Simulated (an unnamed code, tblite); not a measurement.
# CoF₃H₆O₃−: spin states and exact exchange

Is the quartet the ground state of CoF₃H₆O₃−? Other spin states are computed and compared level by level.

Method: as each input shows; program: unnamed code, Gaussian basis.

Plan: doublet, relaxed (GFN1-xTB, GFN2-xTB, PBE0-D4/def2-TZVPD, PBE-D4/def2-TZVPD, r2SCAN-D4/def2-TZVPD, B97M-V/def2-TZVPD, LC-ωPBE/def2-TZVPD, HF/def2-TZVPD, ωB97M-V/def2-TZVPD, revPBE-D4/def2-TZVPD, LC-ωPBE(0.10)/def2-SVPD, LC-ωPBE(0.15)/def2-SVPD, LC-ωPBE(0.20)/def2-SVPD, LC-ωPBE(0.30)/def2-SVPD, HF/6-31G, B3LYP-D4/6-31G, MP2/def2-TZVPD); the quartet's energies come from earlier runs.

### 1 The structure

The quartet was relaxed beforehand with r2SCAN-D4/def2-SVPD.

13 atoms, charge -1, spin multiplicity 4.

Atoms are counted from 1 here; the program's logs count them from 0.

Bond lengths: Co1–F2 1.912 Å, Co1–F3 1.902 Å, Co1–F4 1.907 Å, Co1–O8 2.256 Å, O5–H6 0.975 Å, O5–H7 0.975 Å, O8–H9 0.972 Å, O8–H10 0.981 Å, O11–H12 0.976 Å, O11–H13 0.978 Å. Angles: F2–Co1–F3 121.8°, F2–Co1–F4 119.9°, F2–Co1–O8 77.2°, F3–Co1–F4 117.7°, F3–Co1–O8 117.2°, F4–Co1–O8 83.5°, H6–O5–H7 102.1°, Co1–O8–H9 83.2°, Co1–O8–H10 77.3°, H9–O8–H10 105.5°, H12–O11–H13 105.0°.

Geometry (Å):

```xyz
13
CoF3H6O3
Co    0.4076    0.0723   -0.0588
F    -0.5571    0.6376    1.4921
F    -0.4742   -0.6641   -1.5745
F     2.3130    0.0003   -0.0202
O    -2.8030   -0.1171   -0.0618
H    -2.2083    0.1674    0.6559
H    -2.1723   -0.3858   -0.7546
O     0.7468    2.3025   -0.0437
H     1.6640    2.0449    0.1500
H     0.2515    2.1548    0.7905
O     0.8002   -2.2343    0.1398
H     1.6863   -1.8496    0.0045
H     0.3453   -2.1289   -0.7193
```

No spin-orbit coupling is included. The ion is computed in the gas phase, without counter-ions or solvent.

### 2 Relaxing the doublet

File in.yaml:

```yaml
crystal:
  periodic: [false, false, false]
  atoms:
    - {symbol: Co, position_ang: [0.407620, 0.072296, -0.058796]}
    - {symbol: F, position_ang: [-0.557077, 0.637569, 1.492144]}
    - {symbol: F, position_ang: [-0.474167, -0.664099, -1.574460]}
    - {symbol: F, position_ang: [2.313026, 0.000286, -0.020197]}
    - {symbol: O, position_ang: [-2.802966, -0.117116, -0.061799]}
    - {symbol: H, position_ang: [-2.208266, 0.167411, 0.655937]}
    - {symbol: H, position_ang: [-2.172324, -0.385797, -0.754562]}
    - {symbol: O, position_ang: [0.746842, 2.302514, -0.043688]}
    - {symbol: H, position_ang: [1.663985, 2.044949, 0.149954]}
    - {symbol: H, position_ang: [0.251524, 2.154801, 0.790494]}
    - {symbol: O, position_ang: [0.800152, -2.234341, 0.139761]}
    - {symbol: H, position_ang: [1.686312, -1.849560, 0.004512]}
    - {symbol: H, position_ang: [0.345337, -2.128913, -0.719321]}
basis:
  gaussian: {orbitals: def2-SVPD}
total_charge: -1
magnetization: {spin_polarized: true, initial_magnetization: 1}
hamiltonian: {xc: r2scan, dispersion: d4}
scf: {lower_state_search: "off"}
output: {orbitals: {seedname: orbitals}}
relax: {f_tol: 0.02, max_steps: 100}
```

Launch:

```sh
> dft run in.yaml --threads 4 --pin off --events-out ev --progress --plain --max-ram 8704MiB
```

The program printed, shortened:

```text
Functional definition: r2SCAN
  name "r2SCAN"
  cite "Furness, Kaplan, Ning, Perdew & Sun, J. Phys. Chem. Lett. 11, 8208 (2020) doi:10.1021/acs.jpclett.0c02405"
  cite "Furness, Kaplan, Ning, Perdew & Sun, J. Phys. Chem. Lett. 11, 9248 (2020) doi:10.1021/acs.jpclett.0c03077"
  parent r2scan
[...]
1879 factors; their error is unknown
[...]
mean field -52001.85364336 eV, -1911.0328732712 hartree, gradient 1.7e-6 eV, S^2 1.749953; 0 other end points of the search recorded, 0 dependent functions left out
[...]
reference -52001.85366741 eV, -1911.0328741550 hartree; 43, 42 occupied and 177, 178 virtual orbitals, 1879 factors
relax step   1: F+E_penalty+E_count = -52001.91600520 eV  Δ(F+E_penalty+E_count) = +0.000e0 eV  max|allowed force component| = 1.281e-1 eV/Å  Δτ_max = 0.0000 Å  (103 SCF iters, accepted)
[...]
relax step   5: F+E_penalty+E_count = -52001.92193846 eV  Δ(F+E_penalty+E_count) = -5.688e-4 eV  max|allowed force component| = 2.411e-2 eV/Å  Δτ_max = 0.0109 Å  (70 SCF iters, accepted)
[...]
relax step   9: F+E_penalty+E_count = -52001.92759712 eV  Δ(F+E_penalty+E_count) = -2.028e-3 eV  max|allowed force component| = 4.670e-1 eV/Å  Δτ_max = 0.0642 Å  (71 SCF iters, accepted)
[...]
relax step  13: F+E_penalty+E_count = -52001.94487489 eV  Δ(F+E_penalty+E_count) = -4.081e-3 eV  max|allowed force component| = 2.523e-1 eV/Å  Δτ_max = 0.0258 Å  (53 SCF iters, accepted)
[...]
relax step  19: F+E_penalty+E_count = -52001.95092711 eV  Δ(F+E_penalty+E_count) = -1.876e-4 eV  max|allowed force component| = 1.805e-2 eV/Å  Δτ_max = 0.0151 Å  (57 SCF iters, accepted)
Total energy: -52001.95095134 eV, -1911.0364492734 hartree
Atom 0 at     0.693440     0.046329     0.015263 Å, force    -0.003161    -0.005610    -0.000158 eV/Å
Atom 1 at    -0.575061     0.627974     1.375561 Å, force     0.003400    -0.000501    -0.005482 eV/Å
Atom 2 at    -0.480104    -0.672504    -1.407017 Å, force     0.004024     0.002532     0.005638 eV/Å
Atom 3 at     2.526975    -0.126210    -0.276845 Å, force    -0.007060    -0.001270    -0.000879 eV/Å
Atom 4 at    -2.831100    -0.102346    -0.111498 Å, force     0.000284     0.000930    -0.001350 eV/Å
Atom 5 at    -2.258480     0.201856     0.614749 Å, force     0.001044     0.000065    -0.001923 eV/Å
Atom 6 at    -2.146367    -0.366174    -0.758429 Å, force    -0.000177    -0.001540     0.002731 eV/Å
Atom 7 at     0.720576     2.191509    -0.034869 Å, force    -0.018051    -0.002743     0.002701 eV/Å
Atom 8 at     1.581728     2.362782     0.366130 Å, force     0.015007     0.003910     0.007528 eV/Å
Atom 9 at     0.087244     1.999180     0.710520 Å, force     0.003794     0.003749    -0.007740 eV/Å
Atom 10 at     0.790210    -2.122260     0.213505 Å, force    -0.013587     0.000239    -0.005765 eV/Å
Atom 11 at     1.693839    -2.049822    -0.135999 Å, force     0.012043     0.003962    -0.003616 eV/Å
Atom 12 at     0.197098    -1.990314    -0.571093 Å, force     0.002438    -0.003722     0.008315 eV/Å
Dipole moment:     0.864577     0.282797     0.227577 e Å
Checks for a lower state left out: stability, starts, cluster_reference, orbital_swaps, neighbouring_geometries, increment
```

Wall time 5 min (4 threads of Intel Xeon Platinum 8488C, shared host); peak memory 0.92 GiB.

The steps of the relaxation:

```tsv
step	energy from step 1 (eV)	largest force component (eV/Å)
1	0.0000	0.1281
2	-0.0028	0.0958
3	-0.0045	0.0574
4	-0.0054	0.0333
5	-0.0059	0.0241
6	-0.0067	0.0370
7	-0.0080	0.0826
8	-0.0096	0.1040
9	-0.0116	0.4670
10	-0.0155	0.3186
11	-0.0219	0.0997
12	-0.0248	0.4968
13	-0.0289	0.2523
14	-0.0317	0.1778
15	-0.0325	0.1071
16	-0.0340	0.0799
17	-0.0343	0.0450
18	-0.0347	0.0311
19	-0.0349	0.0181
```

Close pairs (by a distance rule), those that changed most:

```tsv
bond	before (Å)	after (Å)	change (Å)
Co1–O11	2.348	2.180	-0.168
Co1–O8	2.256	2.146	-0.110
Co1–F3	1.902	1.979	+0.077
Co1–F4	1.907	1.865	-0.042
Co1–F2	1.912	1.949	+0.037
O8–H10	0.981	0.997	+0.016
O11–H13	0.978	0.992	+0.015
O8–H9	0.972	0.965	-0.007
```

### 3 Doublet, first pass, PBE0-D4/def2-SVP

start.molden holds the orbitals of an earlier run on this state, given as this run's starting guess.

File in.yaml:

```yaml
crystal:
  periodic: [false, false, false]
  atoms:
    - {symbol: Co, position_ang: [0.693440, 0.046329, 0.015263]}
    - {symbol: F, position_ang: [-0.575061, 0.627974, 1.375561]}
    - {symbol: F, position_ang: [-0.480104, -0.672504, -1.407017]}
    - {symbol: F, position_ang: [2.526975, -0.126210, -0.276845]}
    - {symbol: O, position_ang: [-2.831100, -0.102346, -0.111498]}
    - {symbol: H, position_ang: [-2.258480, 0.201856, 0.614749]}
    - {symbol: H, position_ang: [-2.146367, -0.366174, -0.758429]}
    - {symbol: O, position_ang: [0.720576, 2.191509, -0.034869]}
    - {symbol: H, position_ang: [1.581728, 2.362782, 0.366130]}
    - {symbol: H, position_ang: [0.087244, 1.999180, 0.710520]}
    - {symbol: O, position_ang: [0.790210, -2.122260, 0.213505]}
    - {symbol: H, position_ang: [1.693839, -2.049822, -0.135999]}
    - {symbol: H, position_ang: [0.197098, -1.990314, -0.571093]}
basis:
  gaussian: {orbitals: def2-SVP, initial_orbitals: start.molden}
total_charge: -1
magnetization: {spin_polarized: true, initial_magnetization: 1}
hamiltonian: {xc: pbe0, dispersion: d4}
output: {orbitals: {seedname: orbitals}}
```

Same command.

The program printed, shortened:

```text
Functional definition: PBE0
  name "PBE0"
  cite "Adamo & Barone, J. Chem. Phys. 110, 6158 (1999) doi:10.1063/1.478522"
  cite "Perdew, Burke & Ernzerhof, Phys. Rev. Lett. 77, 3865 (1996) doi:10.1103/PhysRevLett.77.3865"
  parent pbe
[...]
1417 factors; integrals over basis functions are off by at most 1.3e-3 eV
[...]
mean field -51985.00458034 eV, -1910.4136816257 hartree, gradient 6.2e-6 eV, S^2 1.608658; 9 other end points of the search recorded, 0 dependent functions left out
reference -51985.00463131 eV, -1910.4136834990 hartree; 43, 42 occupied and 102, 103 virtual orbitals, 1417 factors
Total energy: -51985.19882534 eV, -1910.4208199979 hartree
```

It took 30 s on 4 threads of Intel Xeon Platinum 8488C, shared host; peak memory 0.78 GiB.

HOMO -2.35 eV, LUMO 3.31 eV (over both spins); ⟨S²⟩ 1.609 (pure: 0.75); the next solution that the search met lies 0.087 eV higher. Doubts: spin contamination.

### 4 Doublet, GFN1-xTB

Tight binding, by tblite at 300 K electronic temperature and without a spin-polarisation term:

```python
tblite.interface.Calculator('GFN1-xTB', numbers, positions, charge=-1, uhf=1).singlepoint()
```

Energy -995.1645 eV.

### 5 Doublet, GFN2-xTB

Tight binding, by tblite at 300 K electronic temperature and without a spin-polarisation term:

```python
tblite.interface.Calculator('GFN2-xTB', numbers, positions, charge=-1, uhf=1).singlepoint()
```

Energy -910.5581 eV.

### 6 Doublet, PBE0-D4/def2-TZVPD

Changes to in.yaml since step 3:

```diff
@@ -17,3 +17,3 @@
 basis:
-  gaussian: {orbitals: def2-SVP, initial_orbitals: start.molden}
+  gaussian: {orbitals: def2-TZVPD, initial_orbitals: start.molden}
 total_charge: -1
@@ -21,2 +21,3 @@
 hamiltonian: {xc: pbe0, dispersion: d4}
+scf: {omitted_lower_state_checks: [starts]}
 output: {orbitals: {seedname: orbitals}}
```

The command is unchanged.

The program printed, shortened:

```text
Functional definition: PBE0
  name "PBE0"
  cite "Adamo & Barone, J. Chem. Phys. 110, 6158 (1999) doi:10.1063/1.478522"
  cite "Perdew, Burke & Ernzerhof, Phys. Rev. Lett. 77, 3865 (1996) doi:10.1103/PhysRevLett.77.3865"
  parent pbe
[...]
2014 factors; their error is unknown
[...]
mean field -52008.77090528 eV, -1911.2870779580 hartree, gradient 5.5e-6 eV, S^2 1.609405; 0 other end points of the search recorded, 0 dependent functions left out
reference -52008.77095820 eV, -1911.2870799027 hartree; 43, 42 occupied and 299, 300 virtual orbitals, 2014 factors
Total energy: -52008.96515223 eV, -1911.2942164016 hartree
Checks for a lower state left out: starts
```

Run time: 54 s. Hardware: 4 threads of Intel Xeon Platinum 8488C, shared host; peak memory 2.7 GiB.

From the report: HOMO -3.22 eV, LUMO 2.39 eV (over both spins); ⟨S²⟩ 1.609 (pure: 0.75). Doubts: spin contamination.

### 7 Doublet, PBE-D4/def2-TZVPD

Changes to in.yaml since step 6:

```diff
@@ -20,3 +20,3 @@
 magnetization: {spin_polarized: true, initial_magnetization: 1}
-hamiltonian: {xc: pbe0, dispersion: d4}
+hamiltonian: {xc: pbe, dispersion: d4}
 scf: {omitted_lower_state_checks: [starts]}
```

The command is unchanged.

The program printed:

```text
Functional definition: PBE
  name "PBE"
  cite "Perdew, Burke & Ernzerhof, Phys. Rev. Lett. 77, 3865 (1996) doi:10.1103/PhysRevLett.77.3865"
  parent pbe
  parameter kappa = 0.804
  parameter beta = 0.06672455060314922
  exchange = pbe_x(kappa = kappa, mu = beta*pi^2/3)
  correlation = pbe_c(beta = beta)
these checks for a lower state are left out or cut short: starts
1912 factors; their error is unknown
mean field evaluation 1: about -52008.5844 eV, gradient 1.1e1 eV
mean field evaluation 2: about -52009.0253 eV, gradient 8.2e-1 eV
mean field evaluation 4: about -52008.9998 eV, gradient 3.7e-1 eV
mean field evaluation 8: about -52009.0001 eV, gradient 2.0e-4 eV
mean field -52009.00008262 eV, -1911.2955000697 hartree, gradient 8.6e-6 eV, S^2 1.553860; 0 other end points of the search recorded, 0 dependent functions left out
reference -52009.00014823 eV, -1911.2955024809 hartree; 43, 42 occupied and 299, 300 virtual orbitals, 1912 factors
Total energy: -52009.22740237 eV, -1911.3038539168 hartree
Checks for a lower state left out: starts
```

It took 23 s on 4 threads of Intel Xeon Platinum 8488C, shared host; peak memory 1.6 GiB.

Report: HOMO -0.36 eV, LUMO 0.49 eV (over both spins); ⟨S²⟩ 1.554 (pure: 0.75). Doubts: spin contamination.

### 8 Doublet, r2SCAN-D4/def2-TZVPD

Changes to in.yaml since step 7:

```diff
@@ -20,3 +20,3 @@
 magnetization: {spin_polarized: true, initial_magnetization: 1}
-hamiltonian: {xc: pbe, dispersion: d4}
+hamiltonian: {xc: r2scan, dispersion: d4}
 scf: {omitted_lower_state_checks: [starts]}
```

Launched as before.

The program printed, shortened:

```text
Functional definition: r2SCAN
  name "r2SCAN"
  cite "Furness, Kaplan, Ning, Perdew & Sun, J. Phys. Chem. Lett. 11, 8208 (2020) doi:10.1021/acs.jpclett.0c02405"
  cite "Furness, Kaplan, Ning, Perdew & Sun, J. Phys. Chem. Lett. 11, 9248 (2020) doi:10.1021/acs.jpclett.0c03077"
  parent r2scan
[...]
1912 factors; their error is unknown
[...]
mean field -52023.16118566 eV, -1911.8159110078 hartree, gradient 9.7e-6 eV, S^2 1.607859; 0 other end points of the search recorded, 0 dependent functions left out
reference -52023.16122242 eV, -1911.8159123589 hartree; 43, 42 occupied and 299, 300 virtual orbitals, 1912 factors
Total energy: -52023.22375309 eV, -1911.8182103184 hartree
Checks for a lower state left out: starts
```

Run time: 39 s. Hardware: 4 threads of Intel Xeon Platinum 8488C, shared host; peak memory 1.8 GiB.

Report: HOMO -0.99 eV, LUMO 0.85 eV (over both spins); ⟨S²⟩ 1.608 (pure: 0.75). Doubts: spin contamination.

### 9 Doublet, B97M-V/def2-TZVPD

Changes to in.yaml since step 8:

```diff
@@ -20,3 +20,3 @@
 magnetization: {spin_polarized: true, initial_magnetization: 1}
-hamiltonian: {xc: r2scan, dispersion: d4}
+hamiltonian: {xc: {name: B97M-V}}
 scf: {omitted_lower_state_checks: [starts]}
```

Launched as before.

The program printed, shortened:

```text
Functional definition: B97M-V
  name "B97M-V"
  cite "Mardirossian & Head-Gordon, J. Chem. Phys. 142, 074111 (2015) doi:10.1063/1.4907719"
  cite "Becke, J. Chem. Phys. 107, 8554 (1997) doi:10.1063/1.475007"
  cite "Vydrov & Van Voorhis, J. Chem. Phys. 133, 244103 (2010) doi:10.1063/1.3521275"
  # Of w^i u^j: cxij and so on, Table III.
[...]
  gx(w, u) = cx00 + cx01*u + cx02*u^2 + (cx10 + cx11*u)*w
  gss(w, u) = css00 + css02*u^2 + css10*w + (css32*w^3 + css42*w^4)*u^2
  gos(w, u) = cos00 + cos01*u + cos03*u^3 + cos10*w + cos32*w^3*u^2
[...]
      + integral(e_c_pw_mod_opposite_spin*gos(b97_w_opposite, b97_u_opposite)) + vv10(b, c)
[...]
1912 factors; their error is unknown
[...]
mean field -52016.42360221 eV, -1911.5683093828 hartree, gradient 7.0e-6 eV, S^2 1.539030; 0 other end points of the search recorded, 0 dependent functions left out
reference -52016.42370340 eV, -1911.5683131017 hartree; 43, 42 occupied and 299, 300 virtual orbitals, 1912 factors
Total energy: -52016.42370340 eV, -1911.5683131017 hartree
Checks for a lower state left out: starts
```

Wall time 71 s (4 threads of Intel Xeon Platinum 8488C, shared host); peak memory 2.1 GiB.

From the report: HOMO -1.26 eV, LUMO 0.81 eV (over both spins); ⟨S²⟩ 1.539 (pure: 0.75). Doubts: spin contamination.

### 10 Doublet, LC-ωPBE/def2-TZVPD

Changes to in.yaml since step 9:

```diff
@@ -20,3 +20,3 @@
 magnetization: {spin_polarized: true, initial_magnetization: 1}
-hamiltonian: {xc: {name: B97M-V}}
+hamiltonian: {xc: {name: LC-wPBE}}
 scf: {omitted_lower_state_checks: [starts]}
```

Same command.

The program printed, shortened:

```text
Functional definition: LC-wPBE
  name "LC-wPBE"
  cite "Vydrov & Scuseria, J. Chem. Phys. 125, 234109 (2006) doi:10.1063/1.2409292"
  cite "Heyd & Scuseria, J. Chem. Phys. 120, 7274 (2004) doi:10.1063/1.1668634"
  cite "Ernzerhof & Perdew, J. Chem. Phys. 109, 3313 (1998) doi:10.1063/1.476928"
  cite "Perdew, Burke & Ernzerhof, Phys. Rev. Lett. 77, 3865 (1996) doi:10.1103/PhysRevLett.77.3865"
  parent pbe
[...]
1912 factors; their error is unknown
709 factors; integrals over basis functions are off by at most 4.0e-5 eV
[...]
mean field -52016.76190173 eV, -1911.5807416612 hartree, gradient 6.6e-6 eV, S^2 1.601871; 0 other end points of the search recorded, 0 dependent functions left out
reference -52016.76190175 eV, -1911.5807416616 hartree; 43, 42 occupied and 299, 300 virtual orbitals, 1912 factors
Total energy: -52016.76190175 eV, -1911.5807416616 hartree
Checks for a lower state left out: starts
```

Wall time 45 s (4 threads of Intel Xeon Platinum 8488C, shared host); peak memory 2.4 GiB.

HOMO -6.04 eV, LUMO 4.27 eV (over both spins); ⟨S²⟩ 1.602 (pure: 0.75). Doubts: spin contamination.

### 11 Doublet, HF/def2-TZVPD

Changes to in.yaml since step 10:

```diff
@@ -20,3 +20,3 @@
 magnetization: {spin_polarized: true, initial_magnetization: 1}
-hamiltonian: {xc: {name: LC-wPBE}}
+hamiltonian: {xc: hf}
 scf: {omitted_lower_state_checks: [starts]}
```

Same command.

The program printed:

```text
Functional definition: HF
  name "HF"
  cite "Fock, Z. Phys. 61, 126 (1930) doi:10.1007/BF01340294"
  parent pbe
  exchange = exact_x
  correlation = 0
these checks for a lower state are left out or cut short: starts
2277 factors; their error is unknown
mean field evaluation 1: about -51921.6010 eV, gradient 3.0e1 eV
mean field evaluation 2: about -51923.9396 eV, gradient 2.3e0 eV
mean field evaluation 4: about -51924.0101 eV, gradient 8.9e-2 eV
mean field evaluation 8: about -51924.9446 eV, gradient 1.9e-5 eV
mean field -51924.94458269 eV, -1908.2065174223 hartree, gradient 8.7e-6 eV, S^2 1.669541; 0 other end points of the search recorded, 0 dependent functions left out
reference -51924.94458269 eV, -1908.2065174223 hartree; 43, 42 occupied and 299, 300 virtual orbitals, 2277 factors
Total energy: -51924.94458269 eV, -1908.2065174223 hartree
Checks for a lower state left out: starts
```

Wall time 59 s (4 threads of Intel Xeon Platinum 8488C, shared host); peak memory 2.6 GiB.

HOMO -8.58 eV, LUMO 4.44 eV (over both spins); ⟨S²⟩ 1.670 (pure: 0.75). Doubts: spin contamination.

### 12 Doublet, ωB97M-V/def2-TZVPD

Changes to in.yaml since step 11:

```diff
@@ -20,3 +20,3 @@
 magnetization: {spin_polarized: true, initial_magnetization: 1}
-hamiltonian: {xc: hf}
+hamiltonian: {xc: {name: wB97M-V}}
 scf: {omitted_lower_state_checks: [starts]}
```

Same command.

The program printed, shortened:

```text
Functional definition: wB97M-V
  name "wB97M-V"
  cite "Mardirossian & Head-Gordon, J. Chem. Phys. 144, 214110 (2016) doi:10.1063/1.4952647"
  cite "Becke, J. Chem. Phys. 107, 8554 (1997) doi:10.1063/1.475007"
  cite "Vydrov & Van Voorhis, J. Chem. Phys. 133, 244103 (2010) doi:10.1063/1.3521275"
  # Of w^i u^j: cxij and so on, Table III.
[...]
  gx(w, u) = 1 - cx + cx01*u + cx10*w
  gss(w, u) = css00 + css04*u^4 + css10*w + css20*w^2 + css43*w^4*u^3
  gos(w, u) = cos00 + cos10*w + (cos20 + cos21*u)*w^2 + (cos60 + cos61*u)*w^6
[...]
      + integral(e_c_pw_mod_opposite_spin*gos(b97_w_opposite, b97_u_opposite)) + vv10(b, c)
[...]
1963 factors; their error is unknown
597 factors; integrals over basis functions are off by at most 2.1e-5 eV
[...]
mean field -52023.34633066 eV, -1911.8227149613 hartree, gradient 7.5e-6 eV, S^2 1.522495; 0 other end points of the search recorded, 0 dependent functions left out
reference -52023.34640936 eV, -1911.8227178533 hartree; 43, 42 occupied and 299, 300 virtual orbitals, 1963 factors
Total energy: -52023.34640936 eV, -1911.8227178533 hartree
Checks for a lower state left out: starts
```

Wall time 3.7 min (4 threads of Intel Xeon Platinum 8488C, shared host); peak memory 2.4 GiB.

From the report: HOMO -5.80 eV, LUMO 3.65 eV (over both spins); ⟨S²⟩ 1.522 (pure: 0.75). Doubts: spin contamination.

### 13 Doublet, revPBE-D4/def2-TZVPD

Changes to in.yaml since step 12:

```diff
@@ -20,3 +20,3 @@
 magnetization: {spin_polarized: true, initial_magnetization: 1}
-hamiltonian: {xc: {name: wB97M-V}}
+hamiltonian: {xc: {name: revPBE}, dispersion: d4}
 scf: {omitted_lower_state_checks: [starts]}
```

The command is unchanged.

The program printed:

```text
Functional definition: revPBE
  name "revPBE"
  cite "Zhang & Yang, Phys. Rev. Lett. 80, 890 (1998) doi:10.1103/PhysRevLett.80.890"
  cite "Perdew, Burke & Ernzerhof, Phys. Rev. Lett. 77, 3865 (1996) doi:10.1103/PhysRevLett.77.3865"
  parameter kappa = 1.245
  parameter beta = 0.06672455060314922
  exchange = pbe_x(kappa = kappa, mu = beta*pi^2/3)
  correlation = pbe_c(beta = beta)
these checks for a lower state are left out or cut short: starts
1912 factors; their error is unknown
mean field evaluation 1: about -52021.5321 eV, gradient 1.1e1 eV
mean field evaluation 2: about -52021.8954 eV, gradient 7.8e-1 eV
mean field evaluation 4: about -52021.8695 eV, gradient 3.8e-1 eV
mean field evaluation 8: about -52021.8698 eV, gradient 1.8e-4 eV
mean field evaluation 16: about -52021.8698 eV, gradient 3.8e-6 eV
mean field -52021.86984128 eV, -1911.7684549770 hartree, gradient 3.8e-6 eV, S^2 1.558853; 0 other end points of the search recorded, 0 dependent functions left out
reference -52021.86992116 eV, -1911.7684579127 hartree; 43, 42 occupied and 299, 300 virtual orbitals, 1912 factors
Total energy: -52022.54926292 eV, -1911.7934232619 hartree
Checks for a lower state left out: starts
```

It took 26 s on 4 threads of Intel Xeon Platinum 8488C, shared host; peak memory 1.6 GiB.

Report: HOMO -0.27 eV, LUMO 0.62 eV (over both spins); ⟨S²⟩ 1.559 (pure: 0.75). Doubts: spin contamination.

(Continued in part 2 of 2.)
